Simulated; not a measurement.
# Ti2Sn: structure types compared, part 3 of 4

Which of 2 starting structures gives the lowest energy for Ti2Sn? Each is relaxed alike.

DFT PBE, scalar-relativistic, plane waves, PAW.

## 8. A loose first relaxation (candidate B)

input.yaml reads:

```yaml
crystal:
  lattice:
    - [5.4094309578, 0.0, 0.0]
    - [0.0, 5.5741411953, 0.0]
    - [0.0, 0.0, 3.6409631447]
  atoms:
    - { symbol: Ti, position: [0.225, 0.825, 0.5] }
    - { symbol: Ti, position: [0.725, 0.675, 0.0] }
    - { symbol: Ti, position: [0.775, 0.175, 0.5] }
    - { symbol: Ti, position: [0.275, 0.325, 0.0] }
    - { symbol: Sn, position: [0.5, 0.5, 0.5] }
    - { symbol: Sn, position: [0.0, 0.0, 0.0] }
basis:
  ecutwfc: 420
kpoints:
  mp_grid: { grid: [4, 4, 6] }
hamiltonian:
  xc: pbe
scf:
  occupations: { method: gaussian, width: 0.1 }
  lower_state_search: "off"
output:
  forces: true
  stress: true
  eigenvalues: true
relax:
  adjacent_minimum: "off"
  f_tol: 0.04
  max_steps: 70
  cell: { stress_tol: 0.4 }
```

Started as:

```bash
> dft run input.yaml --threads 1 --pin off --max-ram 2560MiB --backend cpu --events-out ev --progress --plain --runs-dir out
```

The program printed:

```text
Warning: RAYON_NUM_THREADS=1 ignored (pool sized by the plan → 1); use --threads N
Engine: dft, x86_64-unknown-linux-gnu
Pseudopotentials: kind: paw
Pseudopotential: Ti, paw, valence charge 12, recommended cutoff 420 eV (normal), Ti.paw
Pseudopotential: Sn, paw, valence charge 14, recommended cutoff 420 eV (normal), Sn.paw
Functional definition: PBE
  parameter kappa = 0.804
  parameter beta = 0.06672455060314922
  exchange = pbe_x(kappa = kappa, mu = beta*pi^2/3)
  correlation = pbe_c(beta = beta)
Crystal: 6 atoms, lattice volume = 109.786 Å³
Basis set: ecut = 420 eV, 2141 PW (Γ), exchange–correlation on 80×80×50 points (8 copies of the dense FFT grid, shifted against one another)
Bands: 46, of which v1, the nominal top of the filled ones, is band 38 counted from 1 (37 counted from 0)
Symmetry: 8 space group operations
Space group: Pnnm (ITA 58), of the structure as read, at distance tolerance 4.8e-5 Å
k-points: 36 of 96
Non-local potential: Ti, projectors of the file, l = 0: 3, l = 1: 2, l = 2: 3, l = 3: 1
Non-local potential: Sn, projectors of the file, l = 0: 2, l = 1: 2, l = 2: 2, l = 3: 2
PAW form: soft (Blöchl's): semilocal exchange-correlation on the pseudo side does not see the compensation charge
PAW one-centre angular grid: Ti, 590 points (default); XC on 64 Gauss nodes
PAW one-centre angular grid: Sn, 590 points (default); XC on 64 Gauss nodes
Initial density: superposition of atomic densities (neutral atoms: chi_scale 0, normalization atom), corrected by the library's trained network
Initial wavefunctions: pseudopotential atomic-orbital guess
Functional: x = pbe(κ = 0.804, μ = 0.2195149727645171), c = pbe(β = 0.06672455060314922)
SCF iter   1: F=—  HF=-22038.399261 eV  |F-HF|=—  |Δ(HF+E_count)|=         —  Δρ=4.77e-3  dr2=2.23e-2  ethr=1.77e-3  ⟨swp⟩=5.8  Hψ=5903  notcnv=0
preconditioner: auto → Kerker (q_TF=auto, 2.566 Å⁻¹)  [metal: Δε(μ)=0.029 eV  Ē_g=12.214 eV  σ=0.100 eV  W_gap=0.16  n_scr=34 (ndim 8)  ℏωp=23.5 eV  f_vac=0.000  D(μ)=5.49/eV (n_scr^D=46)]
SCF iter   2: F=—  HF=-22038.398918 eV  |F-HF|=—  |Δ(HF+E_count)|=   3.43e-4  Δρ=2.83e-3  dr2=1.08e-2  ethr=2.93e-5  ⟨swp⟩=2.0  Hψ=2231  notcnv=0
SCF iter   3: F=—  HF=-22038.396642 eV  |F-HF|=—  |Δ(HF+E_count)|=   2.28e-3  Δρ=7.05e-4  dr2=8.70e-4  ethr=1.42e-5  ⟨swp⟩=2.0  Hψ=2012  notcnv=0
SCF iter   4: F=—  HF=-22038.396402 eV  |F-HF|=—  |Δ(HF+E_count)|=   2.40e-4  Δρ=2.25e-4  dr2=8.61e-5  ethr=1.14e-6  ⟨swp⟩=2.5  Hψ=2487  notcnv=0
SCF iter   5: F=—  HF=-22038.396262 eV  |F-HF|=—  |Δ(HF+E_count)|=   1.40e-4  Δρ=8.90e-5  dr2=1.11e-5  ethr=1.13e-7  ⟨swp⟩=2.0  Hψ=1929  notcnv=0
SCF iter   6: F=—  HF=-22038.396260 eV  |F-HF|=—  |Δ(HF+E_count)|=   1.79e-6  Δρ=3.52e-5  dr2=1.82e-6  ethr=1.47e-8  ⟨swp⟩=2.0  Hψ=2369  notcnv=0
SCF iter   7: F=—  HF=-22038.396259 eV  |F-HF|=—  |Δ(HF+E_count)|=   4.92e-7  Δρ=1.05e-5  dr2=1.38e-7  ethr=2.39e-9  ⟨swp⟩=2.0  Hψ=2375  notcnv=0
SCF iter   8: F=-22038.396259 eV  HF=-22038.396259 eV  |F-HF|=5.89e-10  |Δ(HF+E_count)|=   1.24e-8  Δρ=2.01e-6  dr2=5.08e-9  ethr=1.32e-10  ⟨swp⟩=9.2  Hψ=6146  notcnv=0
SCF 1 converged in 8 iterations: F = -22038.396259 eV  dr2 = 5.08e-9
relax step   1: F+E_penalty+E_count = -22038.39625935 eV  Δ(F+E_penalty+E_count) = +0.000e0 eV  max|allowed force component| = 7.855e-1 eV/Å  Δτ_max = 0.0000 Å  P = +44.975 GPa  Ω = 109.786 Å³  (8 SCF iters, dr2 threshold 1.00e-7 eV, accepted)
Crystal: 6 atoms, lattice volume = 126.187 Å³
Basis set: ecut = 420 eV, 2485 PW (Γ), exchange–correlation on 80×80×50 points (8 copies of the dense FFT grid, shifted against one another)
Initial density: handed on by an earlier stage of this run
Initial wavefunctions: those handed on with the density
iter 1 solved again at ethr=1.29e-4 eV; its pass at ethr=3.10e-3 eV (dr2=9.83e-2 eV) is discarded
SCF iter   1: F=—  HF=-22041.661823 eV  |F-HF|=—  |Δ(HF+E_count)|=         —  Δρ=7.89e-3  dr2=9.85e-2  ethr=1.29e-4  ⟨swp⟩=1.0  Hψ=9723  notcnv=0
preconditioner: auto → Kerker (q_TF=auto, 2.507 Å⁻¹)  [metal: Δε(μ)=0.007 eV  Ē_g=12.032 eV  σ=0.100 eV  W_gap=0.04  n_scr=38 (ndim 8)  ℏωp=21.9 eV  f_vac=0.000  D(μ)=6.08/eV (n_scr^D=54)]
SCF iter   2: F=—  HF=-22041.641390 eV  |F-HF|=—  |Δ(HF+E_count)|=   2.04e-2  Δρ=4.12e-3  dr2=3.17e-2  ethr=1.29e-4  ⟨swp⟩=2.6  Hψ=2292  notcnv=0
SCF iter   3: F=—  HF=-22041.631048 eV  |F-HF|=—  |Δ(HF+E_count)|=   1.03e-2  Δρ=1.21e-3  dr2=3.33e-3  ethr=4.17e-5  ⟨swp⟩=2.3  Hψ=2230  notcnv=0
SCF iter   4: F=—  HF=-22041.630258 eV  |F-HF|=—  |Δ(HF+E_count)|=   7.90e-4  Δρ=4.61e-4  dr2=4.30e-4  ethr=4.39e-6  ⟨swp⟩=2.5  Hψ=2547  notcnv=0
SCF iter   5: F=—  HF=-22041.630160 eV  |F-HF|=—  |Δ(HF+E_count)|=   9.83e-5  Δρ=1.55e-4  dr2=5.47e-5  ethr=5.66e-7  ⟨swp⟩=2.0  Hψ=2094  notcnv=0
SCF iter   6: F=—  HF=-22041.630147 eV  |F-HF|=—  |Δ(HF+E_count)|=   1.31e-5  Δρ=5.01e-5  dr2=3.80e-6  ethr=7.20e-8  ⟨swp⟩=2.2  Hψ=2309  notcnv=0
SCF iter   7: F=-22041.630146 eV  HF=-22041.630146 eV  |F-HF|=9.41e-8  |Δ(HF+E_count)|=   5.58e-7  Δρ=1.30e-5  dr2=2.33e-7  ethr=7.89e-10  ⟨swp⟩=7.9  Hψ=7652  notcnv=0
SCF 2 converged in 7 iterations: F = -22041.630146 eV  dr2 = 2.33e-7
relax step   2: F+E_penalty+E_count = -22041.63014614 eV  Δ(F+E_penalty+E_count) = -3.234e0 eV  max|allowed force component| = 5.747e-1 eV/Å  Δτ_max = 0.0325 Å  P = +18.796 GPa  Ω = 126.187 Å³  energy of the carried Pulay correction = -5.381e-3 eV  (7 SCF iters, dr2 threshold 6.00e-7 eV, accepted)
Crystal: 6 atoms, lattice volume = 138.784 Å³
Basis set: ecut = 420 eV, 2697 PW (Γ), exchange–correlation on 80×80×50 points (8 copies of the dense FFT grid, shifted against one another)
iter 1 solved again at ethr=3.34e-4 eV; its pass at ethr=3.10e-3 eV (dr2=2.54e-1 eV) is discarded
SCF iter   1: F=—  HF=-22043.231761 eV  |F-HF|=—  |Δ(HF+E_count)|=         —  Δρ=1.39e-2  dr2=2.50e-1  ethr=3.34e-4  ⟨swp⟩=1.0  Hψ=9879  notcnv=0
preconditioner: auto → Kerker (q_TF=auto, 2.468 Å⁻¹)  [metal: Δε(μ)=0.024 eV  Ē_g=11.650 eV  σ=0.100 eV  W_gap=0.13  n_scr=38 (ndim 8)  ℏωp=20.9 eV  f_vac=0.000  D(μ)=7.86/eV (n_scr^D=72)]
SCF iter   2: F=—  HF=-22043.188705 eV  |F-HF|=—  |Δ(HF+E_count)|=   4.31e-2  Δρ=7.03e-3  dr2=7.84e-2  ethr=3.29e-4  ⟨swp⟩=2.1  Hψ=1944  notcnv=0
SCF iter   3: F=—  HF=-22043.177964 eV  |F-HF|=—  |Δ(HF+E_count)|=   1.07e-2  Δρ=1.50e-3  dr2=5.61e-3  ethr=1.03e-4  ⟨swp⟩=2.1  Hψ=2212  notcnv=0
SCF iter   4: F=—  HF=-22043.177589 eV  |F-HF|=—  |Δ(HF+E_count)|=   3.75e-4  Δρ=6.00e-4  dr2=8.24e-4  ethr=7.39e-6  ⟨swp⟩=2.0  Hψ=2098  notcnv=0
SCF iter   5: F=—  HF=-22043.177494 eV  |F-HF|=—  |Δ(HF+E_count)|=   9.53e-5  Δρ=2.78e-4  dr2=1.39e-4  ethr=1.08e-6  ⟨swp⟩=2.0  Hψ=2056  notcnv=0
SCF iter   6: F=—  HF=-22043.177519 eV  |F-HF|=—  |Δ(HF+E_count)|=   2.59e-5  Δρ=6.65e-5  dr2=8.47e-6  ethr=1.82e-7  ⟨swp⟩=2.4  Hψ=2555  notcnv=0
SCF iter   7: F=—  HF=-22043.177520 eV  |F-HF|=—  |Δ(HF+E_count)|=   1.80e-7  Δρ=2.32e-5  dr2=1.09e-6  ethr=1.11e-8  ⟨swp⟩=2.4  Hψ=2160  notcnv=0
SCF iter   8: F=-22043.177520 eV  HF=-22043.177520 eV  |F-HF|=4.08e-8  |Δ(HF+E_count)|=   7.72e-8  Δρ=7.73e-6  dr2=9.66e-8  ethr=7.89e-10  ⟨swp⟩=7.9  Hψ=7313  notcnv=0
SCF 3 converged in 8 iterations: F = -22043.177520 eV  dr2 = 9.66e-8
relax step   3: F+E_penalty+E_count = -22043.17751952 eV  Δ(F+E_penalty+E_count) = -1.547e0 eV  max|allowed force component| = 6.723e-1 eV/Å  Δτ_max = 0.1977 Å  P = +4.575 GPa  Ω = 138.784 Å³  energy of the carried Pulay correction = -9.037e-3 eV  (8 SCF iters, dr2 threshold 6.00e-7 eV, accepted)
[... from here on, the SCF cycles and remarks between the steps are left out ...]
relax step   4: F+E_penalty+E_count = -22043.74716427 eV  Δ(F+E_penalty+E_count) = -5.696e-1 eV  max|allowed force component| = 6.762e-1 eV/Å  Δτ_max = 0.1422 Å  P = +1.821 GPa  Ω = 139.393 Å³  energy of the carried Pulay correction = -9.204e-3 eV  (7 SCF iters, dr2 threshold 6.00e-7 eV, accepted)
relax step   5: F+E_penalty+E_count = -22044.31490201 eV  Δ(F+E_penalty+E_count) = -5.677e-1 eV  max|allowed force component| = 6.093e-1 eV/Å  Δτ_max = 0.1927 Å  P = -0.947 GPa  Ω = 139.128 Å³  energy of the carried Pulay correction = -9.131e-3 eV  (7 SCF iters, dr2 threshold 6.00e-7 eV, accepted)
relax step   6: F+E_penalty+E_count = -22044.73481338 eV  Δ(F+E_penalty+E_count) = -4.199e-1 eV  max|allowed force component| = 8.846e-1 eV/Å  Δτ_max = 0.1501 Å  P = -1.014 GPa  Ω = 135.709 Å³  energy of the carried Pulay correction = -8.179e-3 eV  (7 SCF iters, dr2 threshold 6.00e-7 eV, accepted)
relax step   7: F+E_penalty+E_count = -22045.17049663 eV  Δ(F+E_penalty+E_count) = -4.357e-1 eV  max|allowed force component| = 1.085e0 eV/Å  Δτ_max = 0.1134 Å  P = +0.241 GPa  Ω = 131.633 Å³  energy of the carried Pulay correction = -7.008e-3 eV  (7 SCF iters, dr2 threshold 6.00e-7 eV, accepted)
relax step   8: F+E_penalty+E_count = -22045.67821755 eV  Δ(F+E_penalty+E_count) = -5.077e-1 eV  max|allowed force component| = 8.244e-1 eV/Å  Δτ_max = 0.1480 Å  P = +1.879 GPa  Ω = 127.462 Å³  energy of the carried Pulay correction = -5.769e-3 eV  (7 SCF iters, dr2 threshold 6.00e-7 eV, accepted)
relax step   9: F+E_penalty+E_count = -22046.05536211 eV  Δ(F+E_penalty+E_count) = -3.771e-1 eV  max|allowed force component| = 2.783e-1 eV/Å  Δτ_max = 0.1491 Å  P = +1.026 GPa  Ω = 127.801 Å³  energy of the carried Pulay correction = -5.871e-3 eV  (7 SCF iters, dr2 threshold 6.00e-7 eV, accepted)
relax step  10: F+E_penalty+E_count = -22046.09369082 eV  Δ(F+E_penalty+E_count) = -3.833e-2 eV  max|allowed force component| = 4.307e-3 eV/Å  Δτ_max = 0.0580 Å  P = -0.143 GPa  Ω = 129.105 Å³  energy of the carried Pulay correction = -6.262e-3 eV  (6 SCF iters, dr2 threshold 6.00e-7 eV, accepted)
relax step  11: F+E_penalty+E_count = -22046.10070816 eV  Δ(F+E_penalty+E_count) = -7.017e-3 eV  max|allowed force component| = 2.826e-2 eV/Å  Δτ_max = 0.0207 Å  P = +0.264 GPa  Ω = 129.008 Å³  energy of the carried Pulay correction = -6.233e-3 eV  (6 SCF iters, dr2 threshold 6.00e-7 eV, accepted)
relax step  12: F+E_penalty+E_count = -22046.10147068 eV  Δ(F+E_penalty+E_count) = -7.625e-4 eV  max|allowed force component| = 7.160e-3 eV/Å  Δτ_max = 0.0041 Å  P = -0.015 GPa  Ω = 129.265 Å³  energy of the carried Pulay correction = -6.310e-3 eV  (6 SCF iters, dr2 threshold 4.32e-7 eV, accepted)
relax step  13: F+E_penalty+E_count = -22046.27247683 eV  Δ(F+E_penalty+E_count) = -1.710e-1 eV  max|allowed force component| = 6.663e-3 eV/Å  Δτ_max = 0.0000 Å  P = +2.070 GPa  Ω = 129.265 Å³  stress off target by 3.59e0 GPa  SCF on the basis re-selected at this cell (its energy is not comparable with the rows above)  (7 SCF iters)
relax step  14: F+E_penalty+E_count = -22046.32182240 eV  Δ(F+E_penalty+E_count) = -4.935e-2 eV  max|allowed force component| = 2.208e-3 eV/Å  Δτ_max = 0.0298 Å  P = +0.359 GPa  Ω = 131.695 Å³  energy of the carried Pulay correction = -4.522e-4 eV  (6 SCF iters, dr2 threshold 6.00e-7 eV, accepted)
relax step  15: F+E_penalty+E_count = -22046.32786947 eV  Δ(F+E_penalty+E_count) = -6.047e-3 eV  max|allowed force component| = 7.824e-3 eV/Å  Δτ_max = 0.0161 Å  P = +0.009 GPa  Ω = 132.232 Å³  energy of the carried Pulay correction = -5.626e-4 eV  (6 SCF iters, dr2 threshold 6.00e-7 eV, accepted)
Basis set: ecut = 420 eV, 2577 PW (Γ), exchange–correlation on 90×64×64 points (8 copies of the dense FFT grid, shifted against one another)
iter 1 solved again at ethr=1.31e-7 eV; its pass at ethr=3.10e-3 eV (dr2=9.99e-5 eV) is discarded
SCF iter   1: F=—  HF=-22046.328260 eV  |F-HF|=—  |Δ(HF+E_count)|=         —  Δρ=1.86e-4  dr2=1.15e-6  ethr=1.31e-7  ⟨swp⟩=3.9  Hψ=10959  notcnv=0
preconditioner: auto → Kerker (q_TF=auto, 2.488 Å⁻¹)  [metal: Δε(μ)=0.018 eV  Ē_g=11.778 eV  σ=0.100 eV  W_gap=0.10  n_scr=36 (ndim 8)  ℏωp=21.4 eV  f_vac=0.000  D(μ)=9.17/eV (n_scr^D=106)]
SCF iter   2: F=—  HF=-22046.328331 eV  |F-HF|=—  |Δ(HF+E_count)|=   7.04e-5  Δρ=9.46e-5  dr2=3.08e-7  ethr=1.51e-9  ⟨swp⟩=2.0  Hψ=2037  notcnv=0
iter 3 did not close the SCF: its close was put off for the readings that it lacked (scf_convergence_deferred on its scf_iter line)
SCF iter   3: F=-22046.328403 eV  HF=-22046.328403 eV  |F-HF|=5.63e-8  |Δ(HF+E_count)|=   7.23e-5  Δρ=3.36e-6  dr2=3.78e-9  ethr=4.05e-10  ⟨swp⟩=2.0  Hψ=2005  notcnv=0
iter 4 did not close the SCF: its close was put off for the readings that it lacked (scf_convergence_deferred on its scf_iter line)
SCF iter   4: F=-22046.328403 eV  HF=-22046.328403 eV  |F-HF|=1.86e-10  |Δ(HF+E_count)|=   5.76e-8  Δρ=7.65e-7  dr2=9.69e-10  ethr=4.97e-12  ⟨swp⟩=2.1  Hψ=2870  notcnv=0
iter 5 did not close the SCF: its close was put off for the readings that it lacked (scf_convergence_deferred on its scf_iter line)
SCF iter   5: F=-22046.328403 eV  HF=-22046.328403 eV  |F-HF|=5.09e-11  |Δ(HF+E_count)|=  7.28e-12  Δρ=3.34e-7  dr2=2.54e-10  ethr=1.27e-12  ⟨swp⟩=2.0  Hψ=1873  notcnv=0
SCF iter   6: F=-22046.328403 eV  HF=-22046.328403 eV  |F-HF|=2.18e-11  |Δ(HF+E_count)|=  1.46e-11  Δρ=1.24e-7  dr2=4.37e-11  ethr=1.00e-12  ⟨swp⟩=2.3  Hψ=4095  notcnv=0
SCF 16 converged in 6 iterations: F = -22046.328403 eV  dr2 = 4.37e-11
relax step  16: F+E_penalty+E_count = -22046.32840294 eV  Δ(F+E_penalty+E_count) = -5.335e-4 eV  max|allowed force component| = 7.948e-3 eV/Å  Δτ_max = 0.0000 Å  P = +0.002 GPa  Ω = 132.232 Å³  stress off target by 1.66e-1 GPa  SCF on the basis re-selected at this cell (its energy is not comparable with the rows above)  (6 SCF iters)
basis re-selected at this cell: Δ(F+E_penalty+E_count) = -5.335e-4 eV, ΔP = -0.007 GPa vs the last step (what re-selecting the basis moved, of the pressure what is left beyond the Pulay correction that the steps carried, after the strain that the cell walked since its last selection, with what the two solves' SCF thresholds leave and, on support functions, any second-order correction that the steps lacked; it is no measure of the basis error at this ecutwfc). The dense FFT grid was sized anew with the basis: this SCF ran on 45×32×32 points, the steps before it on 45×32×30, so part of this shift can come from that change (see relax.cell in the input reference). This SCF's stress stands 1.66e-1 GPa from its target on what of the cell is left free (relax.cell.stress_tol is 4.00e-1 GPa) and its largest allowed force component is 7.95e-3 eV/Å (relax.f_tol is 4.00e-2 eV/Å): within both
SCF converged after 6 iterations
Free energy (F): -22046.328403 eV
Harris-Foulkes:  -22046.328403 eV  (|F-HF|=2.18e-11)
Internal energy: -22046.282573 eV  (E = F + TS)
E sigma→0 (E₀):  -22046.305488 eV
Entropy (-TS):   -0.045830 eV (-7.638 meV/atom)
Fermi energy:    11.047123 eV
--- Per-component energies (eV) ---
  E_band       = -893.971826
  E_kinetic    = 1462.916925
  E_local      = -5690.494324  (includes V_loc(G=0)·N_el)
  E_nonlocal   = -26.053419
  E_hartree    = 2720.480047
  E_xc         = -1152.584638
  E_vxc        = -677.365845  (∫ρ·V_xc dr)
  E_paw        = -12469.327490  (= ΣΔE_a)
  E_vpaw       = -1403.936216  (= ΣTr[D̂ρ^β])
  E_aug_tail   = 0.000488  (compensation charges beyond the density's cutoff)
  E_ewald      = -6891.220162
  E_smearing   = -0.045830  (= −TS)
  E_closure    = -0.000000  (closes the sum)
  Σ components = -22046.328403   (vs F -22046.328403, Δ=0.00e0)
--- Forces (eV/Å), atoms counted from 1 ---
  atom   1  Ti    -0.00794841     0.00008732     0.00000000
  atom   2  Ti    -0.00794841    -0.00008732     0.00000000
  atom   3  Ti     0.00794841    -0.00008732     0.00000000
  atom   4  Ti     0.00794841     0.00008732     0.00000000
  atom   5  Sn     0.00000000     0.00000000     0.00000000
  atom   6  Sn    -0.00000000     0.00000000     0.00000000
  max |Σ_I F_I| component: 1.73e-18 eV/Å
--- Stress (GPa, compression-positive) ---
        0.082609       0.000000       0.000000
        0.000000      -0.166314       0.000000
        0.000000       0.000000       0.090700
  P = ⅓ Tr σ = 0.0023 GPa (0.023 kbar)
--- Band table (eV; the first three rows and the last of 36) ---
  k-point 0: bands = ["-46.0050", "-45.9920", "-45.9806", "-45.9682", "-22.3517", "-22.3287", "-22.3254", "-22.3187", "-22.3161", "-22.3125", "-22.2050", "-22.2014", "-22.1988", "-22.1946", "-22.1881", "-22.1771", "-9.6816", "-9.6646", "-9.6627", "-9.6614", "-9.6614", "-9.6595", "-9.5989", "-9.5987", "-9.5986", "-9.5905", "2.0901", "3.7977", "6.9528", "8.7651", "8.7997", "8.8126", "9.6723", "9.7411", "9.8930", "10.2523", "10.2552", "10.4223", "10.6010", "12.2190", "12.2207", "12.2513", "12.2788", "12.9340", "12.9383", "12.9611"]
  k-point 1: bands = ["-46.0033", "-45.9904", "-45.9822", "-45.9698", "-22.3490", "-22.3218", "-22.3204", "-22.3170", "-22.3079", "-22.3042", "-22.2148", "-22.2074", "-22.2026", "-22.2001", "-22.1965", "-22.1790", "-9.6793", "-9.6669", "-9.6651", "-9.6617", "-9.6615", "-9.6598", "-9.5986", "-9.5978", "-9.5978", "-9.5913", "2.2601", "3.7939", "7.1841", "8.5377", "8.8363", "8.8897", "8.9483", "9.6132", "10.0301", "10.3092", "10.3411", "10.7097", "10.8540", "12.0573", "12.1958", "12.2647", "12.2749", "12.7082", "12.7635", "12.8521"]
  k-point 2: bands = ["-45.9988", "-45.9866", "-45.9861", "-45.9742", "-22.3419", "-22.3253", "-22.3022", "-22.2940", "-22.2855", "-22.2815", "-22.2404", "-22.2307", "-22.2247", "-22.2193", "-22.1962", "-22.1840", "-9.6735", "-9.6711", "-9.6700", "-9.6634", "-9.6615", "-9.6606", "-9.5976", "-9.5961", "-9.5961", "-9.5933", "2.7191", "3.6822", "7.8155", "8.0168", "8.0479", "8.9774", "9.0181", "9.4560", "10.2934", "10.4382", "10.6101", "11.0341", "11.1875", "11.5947", "12.1058", "12.1728", "12.2885", "12.3863", "12.3928", "12.5047"]
  k-point 35: bands = ["-45.9868", "-45.9868", "-45.9858", "-45.9858", "-22.3396", "-22.3396", "-22.3348", "-22.3348", "-22.2659", "-22.2659", "-22.2570", "-22.2570", "-22.1863", "-22.1863", "-22.1825", "-22.1825", "-9.6738", "-9.6738", "-9.6710", "-9.6710", "-9.6634", "-9.6634", "-9.5967", "-9.5967", "-9.5924", "-9.5924", "3.7991", "3.7991", "7.9256", "7.9256", "7.9349", "7.9349", "9.3615", "9.3615", "10.2537", "10.2537", "10.9388", "10.9388", "10.9419", "10.9419", "11.9944", "11.9944", "12.0007", "12.0007", "12.2239", "12.2239"]
--- Relaxed structure (14 steps of the walk, 14 accepted, 2 SCFs on fresh bases) ---
  F+E_penalty+E_count = -22046.32840294 eV   max|allowed force component| = 7.948e-3 eV/Å   (the final SCF, on the basis selected at the relaxed cell)
  cell:  # Å, volume = 132.2319 Å³
    - [6.406219101374547, 0.0, 0.0]
    - [0.0, 4.564682635097036, 0.0]
    - [0.0, 0.0, 4.521930301211536]
  atoms:
    - { symbol: Ti, position: [0.251606648560655, 0.9999967404198487, 0.5] }
    - { symbol: Ti, position: [0.751606648560655, 0.5000032595801513, 0.0] }
    - { symbol: Ti, position: [0.7483933514393448, 3.259580151371712e-6, 0.5] }
    - { symbol: Ti, position: [0.24839335143934493, 0.49999674041984854, 0.0] }
    - { symbol: Sn, position: [0.5, 0.5, 0.5] }
    - { symbol: Sn, position: [-3.474087718841762e-19, -2.1784637142088233e-18, 0.0] }
```

Wall time 2 min (1 thread of Intel Xeon 6975P-C (Granite Rapids), shared host); peak memory 0.51 GiB.

Relaxation path:

```
step  E - E(step 1) (eV/cell)  largest force component (eV/Å)  pressure (GPa)  volume (Å³)
   1                   0.0000                          0.7855           44.97       109.79
   2                  -3.2339                          0.5747           18.80       126.19
   3                  -4.7813                          0.6723            4.57       138.78
   4                  -5.3509                          0.6762            1.82       139.39
   5                  -5.9186                          0.6093           -0.95       139.13
   6                  -6.3386                          0.8846           -1.01       135.71
   7                  -6.7742                          1.0846            0.24       131.63
   8                  -7.2820                          0.8244            1.88       127.46
   9                  -7.6591                          0.2783            1.03       127.80
  10                  -7.6974                          0.0043           -0.14       129.11
  11                  -7.7044                          0.0283            0.26       129.01
  12                  -7.7052                          0.0072           -0.01       129.26
  13                  -7.8762                          0.0067            2.07       129.26
  14                  -7.9256                          0.0022            0.36       131.69
  15                  -7.9316                          0.0078            0.01       132.23
  16                  -7.9321                          0.0079            0.00       132.23
```

Step 1 is the start. Steps 13, 16 each repeat the geometry before them on a plane-wave basis chosen anew, so the energy can jump there without any move.

|  | before | after | change |
| --- | --- | --- | --- |
| a (Å) | 5.409 | 6.406 | +18.4 % |
| b (Å) | 5.574 | 4.565 | -18.1 % |
| c (Å) | 3.641 | 4.522 | +24.2 % |
| volume (Å³/atom) | 18.30 | 22.04 | +20.4 % |
| shortest distance (Å) | 2.344 | 2.777 | +18.5 % |
| space group (0.01 Å) | Pnnm | Immm | changed |

(Part 3 of 4 ends here.)
